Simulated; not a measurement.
# NaTbBr4: what a guessed cell relaxes into, part 2 of 3

Aim: relax a trial structure of NaTbBr4 and see where it ends.

DFT PBE, scalar-relativistic, plane waves, PAW; 4f electrons in the core of a trivalent norm-conserving potential. The steps go on from the part before.

## (3) Full relaxation

Input file input.yaml:

```yaml
crystal:
  lattice:
    - [0.0, 4.4239257, 4.4239257]
    - [4.4239257, 0.0, 4.4239257]
    - [4.4239257, 4.4239257, 0.0]
  atoms:
    - { symbol: Na, position: [0.75, 0.75, 0.75] }
    - { symbol: Tb, position: [0.0, 0.0, 0.0] }
    - { symbol: Br, position: [0.37352065, 0.37352065, 0.87943804] }
    - { symbol: Br, position: [0.87943804, 0.37352065, 0.37352065] }
    - { symbol: Br, position: [0.37352065, 0.37352065, 0.37352065] }
    - { symbol: Br, position: [0.37352065, 0.87943804, 0.37352065] }
basis:
  ecutwfc: 690
kpoints:
  mp_grid: { grid: [8, 8, 8] }
hamiltonian:
  xc: pbe
  pseudopotentials:
    kind: paw
    paw: { Tb: "pseudopotentials/pbe/nc/lanthanide_3plus/Tb.nc.paw" }
scf:
  occupations: { method: gaussian, width: 0.1 }
output:
  forces: true
  stress: true
  eigenvalues: true
  write_density: true
  write_potential: true
  elf: true
  volumetric_format: npy
relax:
  adjacent_minimum: "off"
  f_tol: 0.01
  max_steps: 80
  cell: { stress_tol: 0.05 }
```

The run is started by

```console
$ dft run input.yaml --threads 1 --pin off --max-ram 2560MiB --backend cpu --events-out ev --progress --plain --runs-dir out
```

What it wrote:

```text
Warning: RAYON_NUM_THREADS=1 ignored (pool sized by the plan → 1); use --threads N
Tb: read from a norm-conserving record beside PAW files; such a site has no one-centre terms, and under a hybrid no exact exchange with its core (scaled_semilocal), whatever hamiltonian.pseudopotentials.frozen_core_exchange says
Engine: dft, aarch64-unknown-linux-gnu
Pseudopotentials: kind: paw
Pseudopotential: Na, paw, valence charge 9, recommended cutoff 420 eV (normal), Na.paw
Pseudopotential: Tb, nc, valence charge 11, recommended cutoff 680.284656 eV (normal), <dir>
Pseudopotential: Br, paw, valence charge 7, recommended cutoff 420 eV (normal), Br.paw
Functional definition: PBE
  parameter kappa = 0.804
  parameter beta = 0.06672455060314922
  exchange = pbe_x(kappa = kappa, mu = beta*pi^2/3)
  correlation = pbe_c(beta = beta)
Crystal: 6 atoms, lattice volume = 173.162 Å³
Basis set: ecut = 690 eV, 7119 PW (Γ), exchange–correlation on 108×108×108 points (8 copies of the dense FFT grid, shifted against one another)
Bands: 30, of which v1, the nominal top of the filled ones, is band 24 counted from 1 (23 counted from 0)
Symmetry: 24 space group operations
Space group: F-43m (ITA 216), of the structure as read, at distance tolerance 5.6e-5 Å
k-points: 29 of 512 (time reversal used)
Non-local potential: Na, projectors of the file, l = 0: 3, l = 1: 2, l = 2: 1
Non-local potential: Tb, projectors of the file, l = 0: 2, l = 1: 2, l = 2: 2, l = 3: 1
Non-local potential: Br, projectors of the file, l = 0: 2, l = 1: 2, l = 2: 2
PAW form: soft (Blöchl's): semilocal exchange-correlation on the pseudo side does not see the compensation charge
PAW one-centre angular grid: Na, 110 points (default); XC on 64 Gauss nodes
PAW one-centre angular grid: Br, 110 points (default); XC on 64 Gauss nodes
Initial density: superposition of atomic densities (chi_scale 0.1, normalization cell, long waves kept (reshape's long-wave potential 0.02 eV rms))
Initial wavefunctions: pseudopotential atomic-orbital guess
Functional: x = pbe(κ = 0.804, μ = 0.2195149727645171), c = pbe(β = 0.06672455060314922)
SCF iter   1: F=—  HF=-13782.649583 eV  |F-HF|=—  |Δ(HF+E_count)|=         —  Δρ=4.14e-2  dr2=5.12e0  ethr=3.10e-3  ⟨swp⟩=6.4  Hψ=3685  notcnv=0
preconditioner: auto → Kerker (q_TF=auto, 2.203 Å⁻¹)  [metal: Δε(μ)=0.004 eV  Ē_g=7.466 eV  σ=0.100 eV  W_gap=0.02  n_scr=26 (ndim 8)  ℏωp=16.0 eV  f_vac=0.000  D(μ)=4.16/eV (n_scr^D=26)]
SCF iter   2: F=—  HF=-13781.342294 eV  |F-HF|=—  |Δ(HF+E_count)|=    1.31e0  Δρ=1.99e-2  dr2=1.76e0  ethr=3.10e-3  ⟨swp⟩=3.0  Hψ=2041  notcnv=0  defer=35
SCF iter   3: F=—  HF=-13780.807639 eV  |F-HF|=—  |Δ(HF+E_count)|=   5.35e-1  Δρ=9.81e-3  dr2=5.19e-1  ethr=3.10e-3  ⟨swp⟩=3.3  Hψ=1790  notcnv=0  defer=35
SCF iter   4: F=—  HF=-13780.747140 eV  |F-HF|=—  |Δ(HF+E_count)|=   6.05e-2  Δρ=6.57e-3  dr2=2.42e-1  ethr=1.08e-3  ⟨swp⟩=2.1  Hψ=1309  notcnv=0  defer=34
SCF iter   5: F=—  HF=-13780.701758 eV  |F-HF|=—  |Δ(HF+E_count)|=   4.54e-2  Δρ=2.78e-3  dr2=5.26e-2  ethr=5.04e-4  ⟨swp⟩=2.3  Hψ=1225  notcnv=0  defer=30
SCF iter   6: F=—  HF=-13780.688866 eV  |F-HF|=—  |Δ(HF+E_count)|=   1.29e-2  Δρ=6.21e-4  dr2=2.12e-3  ethr=1.10e-4  ⟨swp⟩=2.2  Hψ=1356  notcnv=0  defer=28
SCF iter   7: F=—  HF=-13780.688571 eV  |F-HF|=—  |Δ(HF+E_count)|=   2.95e-4  Δρ=1.81e-4  dr2=2.24e-4  ethr=4.41e-6  ⟨swp⟩=2.1  Hψ=1218  notcnv=0  defer=28
SCF iter   8: F=—  HF=-13780.688541 eV  |F-HF|=—  |Δ(HF+E_count)|=   3.07e-5  Δρ=5.63e-5  dr2=2.30e-5  ethr=4.68e-7  ⟨swp⟩=2.1  Hψ=1309  notcnv=0  defer=27
SCF iter   9: F=—  HF=-13780.688493 eV  |F-HF|=—  |Δ(HF+E_count)|=   4.79e-5  Δρ=1.94e-5  dr2=2.26e-6  ethr=4.79e-8  ⟨swp⟩=1.9  Hψ=1042  notcnv=0  defer=27
SCF iter  10: F=—  HF=-13780.688493 eV  |F-HF|=—  |Δ(HF+E_count)|=   1.11e-7  Δρ=7.32e-6  dr2=3.13e-7  ethr=4.72e-9  ⟨swp⟩=2.1  Hψ=1270  notcnv=0  defer=27
SCF iter  11: F=-13780.688493 eV  HF=-13780.688493 eV  |F-HF|=1.11e-8  |Δ(HF+E_count)|=   6.58e-9  Δρ=1.89e-6  dr2=1.95e-8  ethr=2.08e-10  ⟨swp⟩=16.1  Hψ=7578  notcnv=0
SCF 1 converged in 11 iterations: F = -13780.688493 eV  dr2 = 1.95e-8
relax step   1: F+E_penalty+E_count = -13780.68849276 eV  Δ(F+E_penalty+E_count) = +0.000e0 eV  max|allowed force component| = 1.944e-1 eV/Å  Δτ_max = 0.0000 Å  P = +2.145 GPa  Ω = 173.162 Å³  (11 SCF iters, dr2 threshold 1.00e-7 eV, accepted)
Crystal: 6 atoms, lattice volume = 182.560 Å³
Basis set: ecut = 690 eV, 7631 PW (Γ), exchange–correlation on 108×108×108 points (8 copies of the dense FFT grid, shifted against one another)
Initial density: handed on by an earlier stage of this run
Initial wavefunctions: those handed on with the density
iter 1 solved again at ethr=4.00e-4 eV; its pass at ethr=3.10e-3 eV (dr2=1.92e-1 eV) is discarded
SCF iter   1: F=—  HF=-13780.792461 eV  |F-HF|=—  |Δ(HF+E_count)|=         —  Δρ=4.92e-3  dr2=1.92e-1  ethr=4.00e-4  ⟨swp⟩=2.0  Hψ=4526  notcnv=0
preconditioner: auto → Kerker (q_TF=auto, 2.184 Å⁻¹)  [metal: Δε(μ)=0.038 eV  Ē_g=6.457 eV  σ=0.100 eV  W_gap=0.21  n_scr=26 (ndim 8)  ℏωp=15.5 eV  f_vac=0.000  D(μ)=5.21/eV (n_scr^D=26)]
SCF iter   2: F=—  HF=-13780.772246 eV  |F-HF|=—  |Δ(HF+E_count)|=   2.02e-2  Δρ=1.28e-3  dr2=8.23e-3  ethr=4.00e-4  ⟨swp⟩=1.3  Hψ=899  notcnv=0
SCF iter   3: F=—  HF=-13780.770390 eV  |F-HF|=—  |Δ(HF+E_count)|=   1.86e-3  Δρ=8.38e-4  dr2=3.99e-3  ethr=1.71e-5  ⟨swp⟩=2.0  Hψ=1057  notcnv=0
SCF iter   4: F=—  HF=-13780.768933 eV  |F-HF|=—  |Δ(HF+E_count)|=   1.46e-3  Δρ=2.28e-4  dr2=2.10e-4  ethr=8.31e-6  ⟨swp⟩=2.0  Hψ=1240  notcnv=0
SCF iter   5: F=—  HF=-13780.768828 eV  |F-HF|=—  |Δ(HF+E_count)|=   1.05e-4  Δρ=1.05e-4  dr2=6.37e-5  ethr=4.38e-7  ⟨swp⟩=2.2  Hψ=1414  notcnv=0
SCF iter   6: F=—  HF=-13780.768818 eV  |F-HF|=—  |Δ(HF+E_count)|=   9.63e-6  Δρ=3.53e-5  dr2=4.15e-6  ethr=1.33e-7  ⟨swp⟩=2.6  Hψ=1487  notcnv=0
SCF iter   7: F=—  HF=-13780.768819 eV  |F-HF|=—  |Δ(HF+E_count)|=   5.52e-7  Δρ=1.53e-5  dr2=9.65e-7  ethr=1.25e-9  ⟨swp⟩=13.1  Hψ=8054  notcnv=0
SCF iter   8: F=-13780.768819 eV  HF=-13780.768819 eV  |F-HF|=3.30e-8  |Δ(HF+E_count)|=   1.80e-9  Δρ=4.21e-6  dr2=6.72e-8  ethr=1.25e-9  ⟨swp⟩=10.2  Hψ=6420  notcnv=0
SCF 2 converged in 8 iterations: F = -13780.768819 eV  dr2 = 6.72e-8
relax step   2: F+E_penalty+E_count = -13780.76881865 eV  Δ(F+E_penalty+E_count) = -8.033e-2 eV  max|allowed force component| = 1.232e-1 eV/Å  Δτ_max = 0.0404 Å  P = +0.437 GPa  Ω = 182.560 Å³  energy of the carried Pulay correction = -1.142e-4 eV  (8 SCF iters, dr2 threshold 6.00e-7 eV, accepted)
Crystal: 6 atoms, lattice volume = 185.004 Å³
iter 1 solved again at ethr=3.55e-5 eV; its pass at ethr=3.10e-3 eV (dr2=1.70e-2 eV) is discarded
SCF iter   1: F=—  HF=-13780.781857 eV  |F-HF|=—  |Δ(HF+E_count)|=         —  Δρ=1.48e-3  dr2=1.70e-2  ethr=3.55e-5  ⟨swp⟩=2.0  Hψ=4551  notcnv=0
preconditioner: auto → Kerker (q_TF=auto, 2.179 Å⁻¹)  [metal: Δε(μ)=0.023 eV  Ē_g=6.290 eV  σ=0.100 eV  W_gap=0.13  n_scr=26 (ndim 8)  ℏωp=15.4 eV  f_vac=0.000  D(μ)=7.09/eV (n_scr^D=58)]
SCF iter   2: F=—  HF=-13780.780340 eV  |F-HF|=—  |Δ(HF+E_count)|=   1.52e-3  Δρ=3.91e-4  dr2=6.54e-4  ethr=3.54e-5  ⟨swp⟩=1.3  Hψ=886  notcnv=0
SCF iter   3: F=—  HF=-13780.780226 eV  |F-HF|=—  |Δ(HF+E_count)|=   1.14e-4  Δρ=2.53e-4  dr2=3.49e-4  ethr=1.36e-6  ⟨swp⟩=1.5  Hψ=985  notcnv=0
SCF iter   4: F=—  HF=-13780.780073 eV  |F-HF|=—  |Δ(HF+E_count)|=   1.53e-4  Δρ=8.05e-5  dr2=2.68e-5  ethr=7.28e-7  ⟨swp⟩=2.0  Hψ=1227  notcnv=0
SCF iter   5: F=—  HF=-13780.780069 eV  |F-HF|=—  |Δ(HF+E_count)|=   3.80e-6  Δρ=3.50e-5  dr2=4.98e-6  ethr=5.59e-8  ⟨swp⟩=2.1  Hψ=1425  notcnv=0
SCF iter   6: F=—  HF=-13780.780068 eV  |F-HF|=—  |Δ(HF+E_count)|=   1.04e-6  Δρ=1.15e-5  dr2=8.13e-7  ethr=1.04e-8  ⟨swp⟩=2.6  Hψ=1516  notcnv=0
SCF iter   7: F=-13780.780068 eV  HF=-13780.780068 eV  |F-HF|=1.44e-7  |Δ(HF+E_count)|=   9.25e-8  Δρ=6.48e-6  dr2=2.36e-7  ethr=1.25e-9  ⟨swp⟩=11.3  Hψ=7339  notcnv=0
SCF 3 converged in 7 iterations: F = -13780.780068 eV  dr2 = 2.36e-7
relax step   3: F+E_penalty+E_count = -13780.78006763 eV  Δ(F+E_penalty+E_count) = -1.125e-2 eV  max|allowed force component| = 1.663e-2 eV/Å  Δτ_max = 0.0153 Å  P = +0.073 GPa  Ω = 185.004 Å³  energy of the carried Pulay correction = -1.430e-4 eV  (7 SCF iters, dr2 threshold 6.00e-7 eV, accepted)
Crystal: 6 atoms, lattice volume = 185.489 Å³
iter 1 solved again at ethr=1.27e-6 eV; its pass at ethr=3.10e-3 eV (dr2=6.10e-4 eV) is discarded
SCF iter   1: F=—  HF=-13780.780429 eV  |F-HF|=—  |Δ(HF+E_count)|=         —  Δρ=2.79e-4  dr2=6.10e-4  ethr=1.27e-6  ⟨swp⟩=2.0  Hψ=4100  notcnv=0
preconditioner: auto → Kerker (q_TF=auto, 2.178 Å⁻¹)  [metal: Δε(μ)=0.006 eV  Ē_g=6.257 eV  σ=0.100 eV  W_gap=0.03  n_scr=26 (ndim 8)  ℏωp=15.4 eV  f_vac=0.000  D(μ)=7.74/eV (n_scr^D=58)]
SCF iter   2: F=—  HF=-13780.780382 eV  |F-HF|=—  |Δ(HF+E_count)|=   4.72e-5  Δρ=7.23e-5  dr2=2.15e-5  ethr=1.27e-6  ⟨swp⟩=1.1  Hψ=874  notcnv=0
SCF iter   3: F=—  HF=-13780.780373 eV  |F-HF|=—  |Δ(HF+E_count)|=   9.15e-6  Δρ=4.58e-5  dr2=1.18e-5  ethr=4.47e-8  ⟨swp⟩=1.7  Hψ=927  notcnv=0
SCF iter   4: F=—  HF=-13780.780327 eV  |F-HF|=—  |Δ(HF+E_count)|=   4.60e-5  Δρ=2.47e-5  dr2=3.45e-6  ethr=2.45e-8  ⟨swp⟩=2.0  Hψ=1058  notcnv=0
SCF iter   5: F=—  HF=-13780.780325 eV  |F-HF|=—  |Δ(HF+E_count)|=   1.30e-6  Δρ=7.54e-6  dr2=3.96e-7  ethr=7.19e-9  ⟨swp⟩=2.1  Hψ=1449  notcnv=0
SCF iter   6: F=—  HF=-13780.780325 eV  |F-HF|=—  |Δ(HF+E_count)|=   1.24e-7  Δρ=2.95e-6  dr2=6.35e-8  ethr=8.24e-10  ⟨swp⟩=2.3  Hψ=1261  notcnv=0
SCF iter   7: F=-13780.780325 eV  HF=-13780.780325 eV  |F-HF|=8.28e-10  |Δ(HF+E_count)|=   1.13e-8  Δρ=8.38e-7  dr2=3.54e-9  ethr=3.60e-11  ⟨swp⟩=8.7  Hψ=5510  notcnv=0
SCF 4 converged in 7 iterations: F = -13780.780325 eV  dr2 = 3.54e-9
relax step   4: F+E_penalty+E_count = -13780.78032535 eV  Δ(F+E_penalty+E_count) = -2.577e-4 eV  max|allowed force component| = 6.073e-4 eV/Å  Δτ_max = 0.0024 Å  P = +0.005 GPa  Ω = 185.489 Å³  energy of the carried Pulay correction = -1.486e-4 eV  (7 SCF iters, dr2 threshold 1.73e-8 eV, accepted)
Basis set: ecut = 690 eV, 7631 PW (Γ), exchange–correlation on 120×120×120 points (8 copies of the dense FFT grid, shifted against one another)
Initial wavefunctions: pseudopotential atomic-orbital guess (no wavefunctions were taken with the density)
iter 1 solved again at ethr=4.07e-7 eV; its pass at ethr=3.10e-3 eV (dr2=1.95e-4 eV) is discarded
SCF iter   1: F=—  HF=-13780.780625 eV  |F-HF|=—  |Δ(HF+E_count)|=         —  Δρ=4.29e-5  dr2=2.69e-7  ethr=4.07e-7  ⟨swp⟩=4.3  Hψ=6812  notcnv=0
eigensolver tolerance schedule: the retry pair's looser diagonalisation over-reported the residual by 724.00 of it (diagonalisation noise at 0.10 of the residual, at the tolerance the schedule requests for it); recorded, not acted on — ethr = c·dr2/N_el stays at c = 1.0e-1
preconditioner: auto → Kerker (q_TF=auto, 2.178 Å⁻¹)  [metal: Δε(μ)=0.020 eV  Ē_g=6.280 eV  σ=0.100 eV  W_gap=0.11  n_scr=26 (ndim 8)  ℏωp=15.4 eV  f_vac=0.000  D(μ)=7.88/eV (n_scr^D=58)]
SCF iter   2: F=—  HF=-13780.780634 eV  |F-HF|=—  |Δ(HF+E_count)|=   8.97e-6  Δρ=2.19e-5  dr2=6.75e-8  ethr=5.61e-10  ⟨swp⟩=3.3  Hψ=2003  notcnv=0
SCF iter   3: F=—  HF=-13780.780648 eV  |F-HF|=—  |Δ(HF+E_count)|=   1.40e-5  Δρ=8.46e-6  dr2=9.70e-9  ethr=1.41e-10  ⟨swp⟩=2.1  Hψ=1586  notcnv=0
SCF iter   4: F=—  HF=-13780.780651 eV  |F-HF|=—  |Δ(HF+E_count)|=   2.30e-6  Δρ=1.09e-6  dr2=8.11e-9  ethr=2.02e-11  ⟨swp⟩=2.8  Hψ=1725  notcnv=0
SCF iter   5: F=—  HF=-13780.780651 eV  |F-HF|=—  |Δ(HF+E_count)|=   2.10e-9  Δρ=5.98e-7  dr2=1.75e-9  ethr=1.69e-11  ⟨swp⟩=1.5  Hψ=923  notcnv=0
SCF iter   6: F=—  HF=-13780.780651 eV  |F-HF|=—  |Δ(HF+E_count)|=  4.00e-11  Δρ=2.76e-7  dr2=2.07e-10  ethr=3.65e-12  ⟨swp⟩=2.0  Hψ=1522  notcnv=0
SCF iter   7: F=-13780.780651 eV  HF=-13780.780651 eV  |F-HF|=7.28e-12  |Δ(HF+E_count)|=  1.42e-10  Δρ=7.38e-8  dr2=2.00e-11  ethr=1.00e-12  ⟨swp⟩=7.0  Hψ=4508  notcnv=0
SCF 5 converged in 7 iterations: F = -13780.780651 eV  dr2 = 2.00e-11
relax step   5: F+E_penalty+E_count = -13780.78065055 eV  Δ(F+E_penalty+E_count) = -3.252e-4 eV  max|allowed force component| = 6.084e-4 eV/Å  Δτ_max = 0.0000 Å  P = +0.010 GPa  Ω = 185.489 Å³  stress off target by 1.00e-2 GPa  SCF on the basis re-selected at this cell (its energy is not comparable with the rows above)  (7 SCF iters)
basis re-selected at this cell: Δ(F+E_penalty+E_count) = -3.252e-4 eV, ΔP = +0.005 GPa vs the last step (what re-selecting the basis moved, of the pressure what is left beyond the Pulay correction that the steps carried, after the strain that the cell walked since its last selection, with what the two solves' SCF thresholds leave and, on support functions, any second-order correction that the steps lacked; it is no measure of the basis error at this ecutwfc). The dense FFT grid was sized anew with the basis: this SCF ran on 60×60×60 points, the steps before it on 54×54×54, so part of this shift can come from that change (see relax.cell in the input reference). This SCF's stress stands 1.00e-2 GPa from its target on what of the cell is left free (relax.cell.stress_tol is 5.00e-2 GPa) and its largest allowed force component is 6.08e-4 eV/Å (relax.f_tol is 1.00e-2 eV/Å): within both
SCF converged after 7 iterations
Free energy (F): -13780.780651 eV
Harris-Foulkes:  -13780.780651 eV  (|F-HF|=7.28e-12)
Internal energy: -13780.741261 eV  (E = F + TS)
E sigma→0 (E₀):  -13780.760956 eV
Entropy (-TS):   -0.039389 eV (-6.565 meV/atom)
Fermi energy:    5.293746 eV
--- Per-component energies (eV) ---
  E_band       = -437.669067
  E_kinetic    = 926.339848
  E_local      = -2764.149479  (includes V_loc(G=0)·N_el)
  E_nonlocal   = 428.226380
  E_hartree    = 857.014630
  E_xc         = -1384.818823
  E_vxc        = -654.738231  (∫ρ·V_xc dr)
  E_paw        = -9250.671646  (= ΣΔE_a)
  E_vpaw       = -87.376909  (= ΣTr[D̂ρ^β])
  E_aug_tail   = 0.000002  (compensation charges beyond the density's cutoff)
  E_ewald      = -2592.682173
  E_smearing   = -0.039389  (= −TS)
  E_closure    = 0.000000  (closes the sum)
  Σ components = -13780.780651   (vs F -13780.780651, Δ=0.00e0)
--- Forces (eV/Å), atoms counted from 1 ---
  atom   1  Na    -0.00000000    -0.00000000    -0.00000000
  atom   2  Tb    -0.00000000    -0.00000000    -0.00000000
  atom   3  Br     0.00060840     0.00060840    -0.00060840
  atom   4  Br    -0.00060840     0.00060840     0.00060840
  atom   5  Br    -0.00060840    -0.00060840    -0.00060840
  atom   6  Br     0.00060840    -0.00060840     0.00060840
  max |Σ_I F_I| component: 1.70e-17 eV/Å
--- Stress (GPa, compression-positive) ---
        0.010047      -0.000000      -0.000000
       -0.000000       0.010047       0.000000
       -0.000000       0.000000       0.010047
  P = ⅓ Tr σ = 0.0100 GPa (0.100 kbar)
--- Band table (eV; the first three rows and the last of 29) ---
  k-point 0: bands = ["-48.3692", "-43.9282", "-20.4178", "-20.4178", "-20.4178", "-20.2769", "-20.2769", "-20.2769", "-10.1744", "-8.7882", "-8.7882", "-8.7882", "-0.0468", "0.9011", "0.9011", "0.9011", "1.5059", "1.5059", "4.0783", "4.3891", "4.3891", "4.3891", "5.4275", "5.4275", "5.4275", "5.8927", "5.8927", "5.8927", "6.5709", "6.5709"]
  k-point 1: bands = ["-48.3692", "-43.9282", "-20.4178", "-20.4178", "-20.4178", "-20.2769", "-20.2769", "-20.2769", "-10.1413", "-8.8394", "-8.7900", "-8.7900", "0.0590", "0.8815", "0.9569", "0.9569", "1.5406", "1.5406", "4.2009", "4.2045", "4.2045", "4.3920", "5.2155", "5.3955", "5.3955", "5.7920", "5.9016", "5.9016", "6.5576", "6.5576"]
  k-point 2: bands = ["-48.3692", "-43.9282", "-20.4180", "-20.4179", "-20.4179", "-20.2770", "-20.2768", "-20.2768", "-10.0498", "-8.9737", "-8.7941", "-8.7941", "0.2810", "0.9343", "1.0839", "1.0839", "1.6744", "1.6744", "3.7331", "3.7331", "4.1079", "4.3990", "5.1297", "5.3327", "5.3327", "5.5497", "5.9396", "5.9396", "6.5000", "6.5000"]
  k-point 28: bands = ["-48.3692", "-43.9282", "-20.4188", "-20.4185", "-20.4175", "-20.2775", "-20.2764", "-20.2764", "-9.5586", "-9.5445", "-8.8136", "-8.8096", "0.9611", "1.2391", "1.3337", "1.3386", "2.3668", "2.3693", "2.5551", "2.6056", "3.5469", "3.6800", "4.7204", "4.7651", "5.6551", "5.7606", "5.8990", "6.0739", "6.3301", "6.6683"]
--- Relaxed structure (4 steps of the walk, 4 accepted, 1 SCFs on fresh bases) ---
  F+E_penalty+E_count = -13780.78065055 eV   max|allowed force component| = 6.084e-4 eV/Å   (the final SCF, on the basis selected at the relaxed cell)
  cell:  # Å, volume = 185.4892 Å³
    - [-5.795985687418733e-34, 4.526503704386143, 4.526503704386143]
    - [4.526503704386143, 3.114546155107429e-33, 4.526503704386143]
    - [4.526503704386143, 4.526503704386143, 2.6750703172701848e-33]
  atoms:
    - { symbol: Na, position: [0.75, 0.75, 0.75] }
    - { symbol: Tb, position: [1.9002040325888424e-17, 1.8087086417279027e-17, 1.8454701826988163e-17] }
    - { symbol: Br, position: [0.37500574642727896, 0.37500574642727896, 0.874982760718163] }
    - { symbol: Br, position: [0.874982760718163, 0.37500574642727896, 0.375005746427279] }
    - { symbol: Br, position: [0.37500574642727896, 0.37500574642727896, 0.37500574642727896] }
    - { symbol: Br, position: [0.37500574642727896, 0.874982760718163, 0.375005746427279] }
```

Wall time 3.3 min (1 thread of Arm Neoverse V1, shared host); peak memory 0.64 GiB.

The steps of the relaxation:

```
step  energy from step 1 (eV/cell)  largest force component (eV/Å)  pressure (GPa)  volume (Å³)
   1                        0.0000                          0.1944            2.14       173.16
   2                       -0.0803                          0.1232            0.44       182.56
   3                       -0.0916                          0.0166            0.07       185.00
   4                       -0.0918                          0.0006            0.00       185.49
   5                       -0.0922                          0.0006            0.01       185.49
```

Step 1 is the start. Step 5 repeats the geometry before it on a plane-wave basis chosen anew for that cell, so its energy need not be comparable with the rows above.

Lengths and angles in the start's conventional setting:

|  | before | after | change |
| --- | --- | --- | --- |
| a (Å) | 8.848 | 9.053 | +2.3 % |
| b (Å) | 8.848 | 9.053 | +2.3 % |
| c (Å) | 8.848 | 9.053 | +2.3 % |
| volume (Å³/atom) | 28.86 | 30.91 | +7.1 % |
| shortest distance (Å) | 3.091 | 3.201 | +3.5 % |
| space group (0.01 Å) | F-43m | F-43m | same |

The run keeps the 24 symmetry operations of the start, so it could not have lowered the symmetry.

Axes a, b and c in the maps are those of this run's conventional cell (a, b, c = 9.053, 9.053, 9.053 Å).

Density in a lattice plane of the grid's cell (edges 9.05 and 9.05 Å, at 0.125 of the third edge), which holds Br.

Values in e/Å³, 12 rows by 12 columns:
```
0.11 0.06 0.06 0.34 1.06 1.11 0.31 0.05 0.04 0.02 0.02 0.05
0.04 0.06 0.06 0.33 1.10 1.06 0.30 0.04 0.02 0.02 0.02 0.02
0.09 0.34 0.33 0.14 0.33 0.34 0.09 0.02 0.02 0.04 0.02 0.02
0.30 1.06 1.10 0.33 0.06 0.06 0.04 0.02 0.02 0.02 0.02 0.04
0.31 1.11 1.06 0.34 0.06 0.06 0.11 0.05 0.02 0.02 0.04 0.05
0.14 0.31 0.30 0.09 0.04 0.11 0.33 0.11 0.04 0.09 0.30 0.31
0.31 0.05 0.04 0.02 0.02 0.05 0.11 0.06 0.06 0.34 1.06 1.11
0.30 0.04 0.02 0.02 0.02 0.02 0.04 0.06 0.06 0.33 1.10 1.06
0.09 0.02 0.02 0.04 0.02 0.02 0.09 0.34 0.33 0.14 0.33 0.34
0.04 0.02 0.02 0.02 0.02 0.04 0.30 1.06 1.10 0.33 0.06 0.06
0.11 0.05 0.02 0.02 0.04 0.05 0.31 1.11 1.06 0.34 0.06 0.06
0.33 0.11 0.04 0.09 0.30 0.31 0.14 0.31 0.30 0.09 0.04 0.11
```
Columns run along the first of these edges and rows up along the second, over one cell in 12 and 12 even steps from the bottom left corner. Atoms in the plane (fractional): Br at (0.12, 0.62), Br at (0.62, 0.12), Br at (0.38, 0.88), Br at (0.88, 0.38).

ELF in the same plane.

Ten even steps from ' ' (0.00) to '@' (0.87):
```
::..    ..==##@@@@%%@@@@==....----::....      ::
        ..==@@@@--  --@@%%--                    
          --%%@@--  ::@@%%==                    
..------....==@@@@@@@@@@##--                  ..
++##%%@@##==..==##@@%%##++::                  ::
##@@@@@@@@@@==....------....                  --
%%@@::  --@@%%--                              ==
%%@@--  --@@@@==..                            --
==@@@@%%@@@@##==..    ..::::      ....::----....
..--%%@@%%##++::..  ..--==--..  ..::++##%%@@%%==
==....----::....      ::::..    ..==##@@@@%%@@@@
%%--                            ..==@@@@--  --@@
%%==                              --%%@@--  ::@@
##--                  ....------....==@@@@@@@@@@
++::                  ::++##%%@@##==..==##@@%%##
....                  --##@@@@@@@@@@==....------
                      ==%%@@::  --@@%%--        
                      --%%@@--  --@@@@==..      
::::      ....::----....==@@@@%%@@@@##==..    ..
==--..  ..::++##%%@@%%==..--%%@@%%##++::..  ..--
```
Columns run along the first of these edges and rows up along the second, over one cell in 24 and 20 even steps from the bottom left corner. Atoms in the plane (fractional): Br at (0.12, 0.62), Br at (0.62, 0.12), Br at (0.38, 0.88), Br at (0.88, 0.38).

Both are smooth fields of the valence electrons: close to the nuclei they are not physical.

The highest ELF values outside the cores: 0.90 in the shell around Br, 0.8 Å from Br.

[end of part 2 of 3]
